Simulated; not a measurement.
# SrTiO3 (Pm-3m): electronic structure

Aim: bands, density of states, charges and moments of SrTiO3 (Pm-3m) at its relaxed cell.

Computed with an electronic-structure code (DFT PBE, scalar-relativistic, plane waves, PAW, unless a step's input says otherwise).

**Experimental background.**

“Glass-like thermal conductivity in SrTiO3 thermoelectrics induced by A-site vacancies”, 2014, arxiv:1411.0410 reports, for a ceramic of SrTiO3 at 300 K: lattice constant a 3.9052 ± 0.0001 Å.

The results are compared with them further down.

### 1 The starting structure

Symmetry: Pm-3m, No. 221, cubic system. Conventional cell: a = 3.936 Å, b = 3.936 Å, c = 3.936 Å, α = 90.00°, β = 90.00°, γ = 90.00°. Around Sr (site symmetry m-3m) lie 12 O at 2.78 Å. Ti (site symmetry m-3m) has 6 O at 1.97 Å as nearest neighbours. O (site symmetry 4/mmm) has 2 Ti at 1.97 Å and 4 Sr at 2.78 Å as nearest neighbours.

Coordinates:

```
CELL_PARAMETERS angstrom
3.93646 0.00000 0.00000
0.00000 3.93646 0.00000
0.00000 0.00000 3.93646
ATOMIC_POSITIONS crystal
Sr 0.50000 0.50000 0.50000
Ti 0.00000 0.00000 0.00000
O 0.50000 0.00000 0.00000
O 0.00000 0.50000 0.00000
O 0.00000 0.00000 0.50000
```

### 2 The electronic structure

Input file input.yaml:

```yaml
crystal:
  lattice:
    - [3.9364552807, 0.0, 0.0]
    - [0.0, 3.9364552807, 0.0]
    - [0.0, 0.0, 3.9364552807]
  atoms:
    - { symbol: Sr, position: [0.5, 0.5, 0.5] }
    - { symbol: Ti, position: [0.0, 0.0, 0.0] }
    - { symbol: O, position: [0.5, 0.0, 0.0] }
    - { symbol: O, position: [0.0, 0.5, 0.0] }
    - { symbol: O, position: [0.0, 0.0, 0.5] }
basis:
  ecutwfc: 420
  ecutrho_ratio: 4
kpoints:
  mp_grid: { grid: [6, 6, 6] }
  band_path:
    path:
      - [[0.0, 0.0, 0.0], [0.0, 0.5, 0.0], [0.5, 0.5, 0.0], [0.0, 0.0, 0.0], [0.5, 0.5, 0.5], [0.0, 0.5, 0.0]]
      - [[0.5, 0.5, 0.5], [0.5, 0.5, 0.0]]
    npoints: 14
hamiltonian:
  xc: pbe
scf:
  occupations: { method: gaussian, width: 0.05 }
  n_extra_bands: 17
output:
  forces: true
  stress: true
  eigenvalues: true
  populations: true
  dos: { projected: true, de: 0.02, nscf_kmesh: { grid: [9, 9, 9] } }
  bader: true
```

On the command line:

```
> dft run input.yaml --threads 2 --pin off --max-ram 5120MiB --backend cpu --events-out ev --progress --plain --runs-dir out
```

The log of the run:

```text
Warning: RAYON_NUM_THREADS=2 ignored (pool sized by the plan → 2); use --threads N
scf.n_extra_bands = 17 over 20 filled bands (N_el = 40.0): the run solves 37 bands
Engine: dft, x86_64-unknown-linux-gnu
Pseudopotentials: kind: paw
Pseudopotential: Sr, paw, valence charge 10, recommended cutoff 420 eV (normal), Sr.paw
Pseudopotential: Ti, paw, valence charge 12, recommended cutoff 420 eV (normal), Ti.paw
Pseudopotential: O, paw, valence charge 6, recommended cutoff 420 eV (normal), O.paw
Functional definition: PBE
  parameter kappa = 0.804
  parameter beta = 0.06672455060314922
  exchange = pbe_x(kappa = kappa, mu = beta*pi^2/3)
  correlation = pbe_c(beta = beta)
Crystal: 5 atoms, lattice volume = 60.998 Å³
Basis set: ecut = 420 eV, 1213 PW (Γ), exchange–correlation on 54×54×54 points (8 copies of the dense FFT grid, shifted against one another)
Bands: 37, of which v1, the nominal top of the filled ones, is band 20 counted from 1 (19 counted from 0)
Symmetry: 48 space group operations
Space group: Pm-3m (ITA 221), of the structure as read, at distance tolerance 3.9e-5 Å
k-points: 20 of 216
Non-local potential: Sr, projectors of the file, l = 0: 3, l = 1: 2, l = 2: 2
Non-local potential: Ti, projectors of the file, l = 0: 3, l = 1: 2, l = 2: 3, l = 3: 1
Non-local potential: O, projectors of the file, l = 0: 2, l = 1: 2, l = 2: 1
PAW form: soft (Blöchl's): semilocal exchange-correlation on the pseudo side does not see the compensation charge
PAW one-centre angular grid: Sr, 110 points (default); XC on 64 Gauss nodes
PAW one-centre angular grid: Ti, 590 points (default); XC on 64 Gauss nodes
PAW one-centre angular grid: O, 110 points (default); XC on 64 Gauss nodes
Initial density: superposition of atomic densities (neutral atoms: chi_scale 0, normalization atom), corrected by the library's trained network
Initial wavefunctions: pseudopotential atomic-orbital guess
Functional: x = pbe(κ = 0.804, μ = 0.2195149727645171), c = pbe(β = 0.06672455060314922)
SCF iter   1: F=—  HF=-7754.483520 eV  |F-HF|=—  |Δ(HF+E_count)|=         —  Δρ=2.41e-3  dr2=2.62e-3  ethr=1.77e-3  ⟨swp⟩=7.3  Hψ=3881  notcnv=0  defer=81
preconditioner: auto → Resta (q_TF=auto, 2.543 Å⁻¹)  ε∞=3.2  [insulator: Δε(μ)=1.822 eV  Ē_g=17.443 eV  σ=0.050 eV  W_gap=1.00  n_scr=18 (ndim 8)  ℏωp=26.0 eV  f_vac=0.001  D(μ)=0.00/eV (n_scr^D=0)  ε∞_Penn≈3.2]
SCF iter   2: F=—  HF=-7754.486341 eV  |F-HF|=—  |Δ(HF+E_count)|=   2.82e-3  Δρ=1.21e-3  dr2=6.71e-4  ethr=6.56e-6  ⟨swp⟩=2.8  Hψ=1220  notcnv=0  defer=119
SCF iter   3: F=—  HF=-7754.486348 eV  |F-HF|=—  |Δ(HF+E_count)|=   6.88e-6  Δρ=6.55e-4  dr2=2.12e-4  ethr=1.68e-6  ⟨swp⟩=1.8  Hψ=606  notcnv=0  defer=119
SCF iter   4: F=—  HF=-7754.486363 eV  |F-HF|=—  |Δ(HF+E_count)|=   1.55e-5  Δρ=5.79e-5  dr2=1.27e-6  ethr=5.30e-7  ⟨swp⟩=2.1  Hψ=693  notcnv=0  defer=119
SCF iter   5: F=—  HF=-7754.487044 eV  |F-HF|=—  |Δ(HF+E_count)|=   6.80e-4  Δρ=2.65e-5  dr2=2.15e-7  ethr=3.17e-9  ⟨swp⟩=2.8  Hψ=936  notcnv=0  defer=119
SCF iter   6: F=-7754.487044 eV  HF=-7754.487044 eV  |F-HF|=2.33e-8  |Δ(HF+E_count)|=   5.71e-8  Δρ=7.76e-6  dr2=4.38e-8  ethr=2.50e-10  ⟨swp⟩=11.9  Hψ=4142  notcnv=0
SCF 1 converged in 6 iterations: F = -7754.487044 eV  dr2 = 4.38e-8
NSCF: frozen V_eff on 86 k-points
NSCF: frozen V_eff on 35 k-points
SCF converged after 6 iterations
Free energy (F): -7754.487044 eV
Harris-Foulkes:  -7754.487044 eV  (|F-HF|=2.33e-8)
Internal energy: -7754.487044 eV  (E = F + TS)
E sigma→0 (E₀):  -7754.487044 eV
Fermi energy:    10.579549 eV
--- Per-component energies (eV) ---
  E_band       = -218.278058
  E_kinetic    = 1045.745211
  E_local      = -2414.622846  (includes V_loc(G=0)·N_el)
  E_nonlocal   = 347.835874
  E_hartree    = 844.076102
  E_xc         = -495.949316
  E_vxc        = -571.535542  (∫ρ·V_xc dr)
  E_paw        = -4213.381013  (= ΣΔE_a)
  E_vpaw       = -313.867978  (= ΣTr[D̂ρ^β])
  E_aug_tail   = 0.007474  (compensation charges beyond the density's cutoff)
  E_ewald      = -2868.198530
  E_smearing   = -0.000000  (= −TS)
  E_closure    = 0.000000  (closes the sum)
  Σ components = -7754.487044   (vs F -7754.487044, Δ=0.00e0)
--- Forces (eV/Å), atoms counted from 1 ---
  atom   1  Sr     0.00000000     0.00000000     0.00000000
  atom   2  Ti    -0.00000000     0.00000000    -0.00000000
  atom   3  O     -0.00000000    -0.00000000     0.00000000
  atom   4  O      0.00000000     0.00000000    -0.00000000
  atom   5  O      0.00000000     0.00000000     0.00000000
  max |Σ_I F_I| component: 2.59e-29 eV/Å
--- Stress (GPa, compression-positive) ---
        0.003401      -0.000000       0.000000
        0.000000       0.003401       0.000000
       -0.000000      -0.000000       0.003401
  P = ⅓ Tr σ = 0.0034 GPa (0.034 kbar)
--- Band table (eV; the first three rows and the last of 20) ---
  k-point 0: bands = ["-46.8350", "-23.1304", "-23.0801", "-23.0801", "-23.0801", "-7.6714", "-6.7086", "-6.7086", "-5.1179", "-5.1179", "-5.1179", "6.8671", "6.8671", "6.8671", "8.5273", "8.5273", "8.5273", "9.3006", "9.3006", "9.3006", "11.4999", "11.4999", "11.4999", "13.8358", "13.8358", "15.0703", "15.0703", "15.6684", "17.9665", "17.9665", "17.9665", "25.1030", "26.2076", "26.2076", "26.2076", "30.2398", "30.2398"]
  k-point 1: bands = ["-46.8348", "-23.1640", "-23.0794", "-23.0794", "-23.0568", "-7.6860", "-6.7072", "-6.6995", "-5.1071", "-5.1071", "-4.9533", "6.5275", "6.8554", "6.8554", "8.2009", "8.2009", "8.3103", "8.5658", "9.1569", "9.1569", "11.5373", "12.0486", "12.0486", "13.8393", "14.5572", "15.4932", "15.5235", "16.3120", "17.8864", "18.2154", "18.2154", "24.6877", "26.1768", "26.1768", "26.3689", "28.6216", "28.9357"]
  k-point 2: bands = ["-46.8342", "-23.2099", "-23.0781", "-23.0781", "-23.0315", "-7.7965", "-6.6813", "-6.5480", "-5.0855", "-5.0855", "-4.6832", "5.8049", "6.8511", "6.8511", "7.5894", "7.6389", "7.6389", "7.9297", "8.9964", "8.9964", "11.6146", "12.9391", "12.9391", "13.8442", "15.5602", "16.4344", "16.4505", "17.7230", "17.9649", "18.7153", "18.7153", "23.2530", "24.9760", "26.1671", "26.1671", "27.9935", "28.8871"]
  k-point 19: bands = ["-46.8317", "-23.1374", "-23.1374", "-23.1374", "-23.0761", "-6.3862", "-6.3862", "-6.3862", "-5.3598", "-5.3598", "-5.3598", "5.0879", "5.5859", "5.5859", "6.0056", "6.0056", "6.0056", "9.6592", "9.6592", "9.6592", "13.9959", "13.9959", "13.9959", "16.5422", "16.5422", "16.5422", "17.7919", "17.7919", "19.2447", "19.2447", "19.6903", "23.6741", "23.6741", "23.6741", "25.9756", "26.9553", "26.9553"]
--- Löwdin populations: 5 sites ---
  site symbol       q [e]
     0     Sr      8.2713
     1     Ti     10.7953
     2      O      6.8737
     3      O      6.8737
     4      O      6.8737
  spilling = 0.007804 (of n_electrons = 40.000000)
--- Bader charges: 5 sites ---
  site symbol  charge [e]  shift [e]
     0     Sr      1.5966     0.0000
     1     Ti      2.2380     0.0036
     2      O     -1.2782     0.0012
     3      O     -1.2782     0.0012
     4      O     -1.2782     0.0012
  estimated error of the sums over rays = 3.8e-4 e
```

Run time: 50 s. Hardware: 2 threads of Intel Xeon at 2.10GHz (Emerald Rapids), shared host; peak memory 0.4 GiB.

Result: volume 12.200 Å³/atom, pressure 0.00 GPa, mesh gap 1.84 eV.

Levels next to the Fermi level at the named points, in eV from the valence-band top:

```
point             filled           empty
    Γ  -0.36 -0.36 -0.36  1.84 1.84 1.84
    X  -1.90 -0.72 -0.72  2.00 3.68 3.68
    M  -1.54 -1.54 -0.08  3.69 3.69 4.13
    R     0.00 0.00 0.00  4.34 4.34 4.34
```

Highest filled and lowest empty level along the path:

```csv
distance (1/Å),highest filled (eV),lowest empty (eV)
0.00,-0.36,1.84
0.17,-0.43,1.86
0.34,-0.56,1.90
0.51,-0.65,1.95
0.68,-0.71,1.99
0.86,-0.74,2.02
1.03,-0.98,2.37
1.20,-0.62,2.91
1.37,-0.25,3.40
1.54,-0.09,3.67
1.76,-0.16,3.60
2.00,-0.48,3.20
2.24,-0.80,2.61
2.48,-0.53,2.07
2.72,-0.36,1.84
3.02,-0.68,2.24
3.32,-0.72,3.00
3.61,-0.35,3.73
3.91,-0.06,4.22
4.19,-0.01,4.31
4.43,-0.15,3.99
4.67,-0.50,3.39
4.91,-1.03,2.64
5.16,-0.76,2.05
5.29,0.00,4.33
5.46,-0.02,4.18
5.63,-0.04,3.96
5.81,-0.07,3.78
5.98,-0.08,3.70
```

States per cell in windows of 1 eV (zero at the valence-band top), total and by projection:

```csv
from,to,total,O 2p,Ti 3d
-7,-6,0.00,0.00,0.00
-6,-5,0.00,0.00,0.00
-5,-4,1.69,1.20,0.32
-4,-3,4.68,3.46,0.95
-3,-2,4.09,3.35,0.55
-2,-1,3.91,3.53,0.18
-1,0,3.62,3.45,0.08
0,1,0.00,0.00,0.00
1,2,0.02,0.00,0.02
2,3,1.40,0.16,1.21
3,4,3.98,0.78,3.03
4,5,1.34,0.18,1.01
```

The projection uses the shells of the potentials' files: it has no valence p orbitals on Sr, Ti, nor d on Sr, so such weight is missing from the shares.

### 3 What came out

| quantity | value |
| --- | --- |
| pressure | 0.00 GPa |
| gap | 1.84 eV on the path, indirect |
| Bader charges | Sr +1.60; Ti +2.24; O -1.28 e |

**Reading.** The valence top lies at R and the conduction bottom at Γ, 1.84 eV higher: an indirect gap; the top 0.3 eV of the valence band is led by O 2p (100 % of the projected weight), the lowest 0.5 eV of the conduction band by Ti 3d (94 % of the projected weight). It is the Kohn-Sham gap of a semilocal functional; such gaps usually fall short of measured ones. Bader charges of up to 2.2 e point to polar bonding. The Bader partition leaves Ti most positive, at +2.24 e. Against the measured lattice constant a of SrTiO3, 3.9052 Å (300 K; ceramic; “Glass-like thermal conductivity in SrTiO3 thermoelectrics induced by A-site vacancies”, 2014, arxiv:1411.0410), the calculated 3.936 Å is off by +0.8 %. 2 values of this kind are on record (3.9036 to 3.9052 Å); this one was drawn at random, those with a stated uncertainty first. The calculation is for 0 K without zero-point motion.
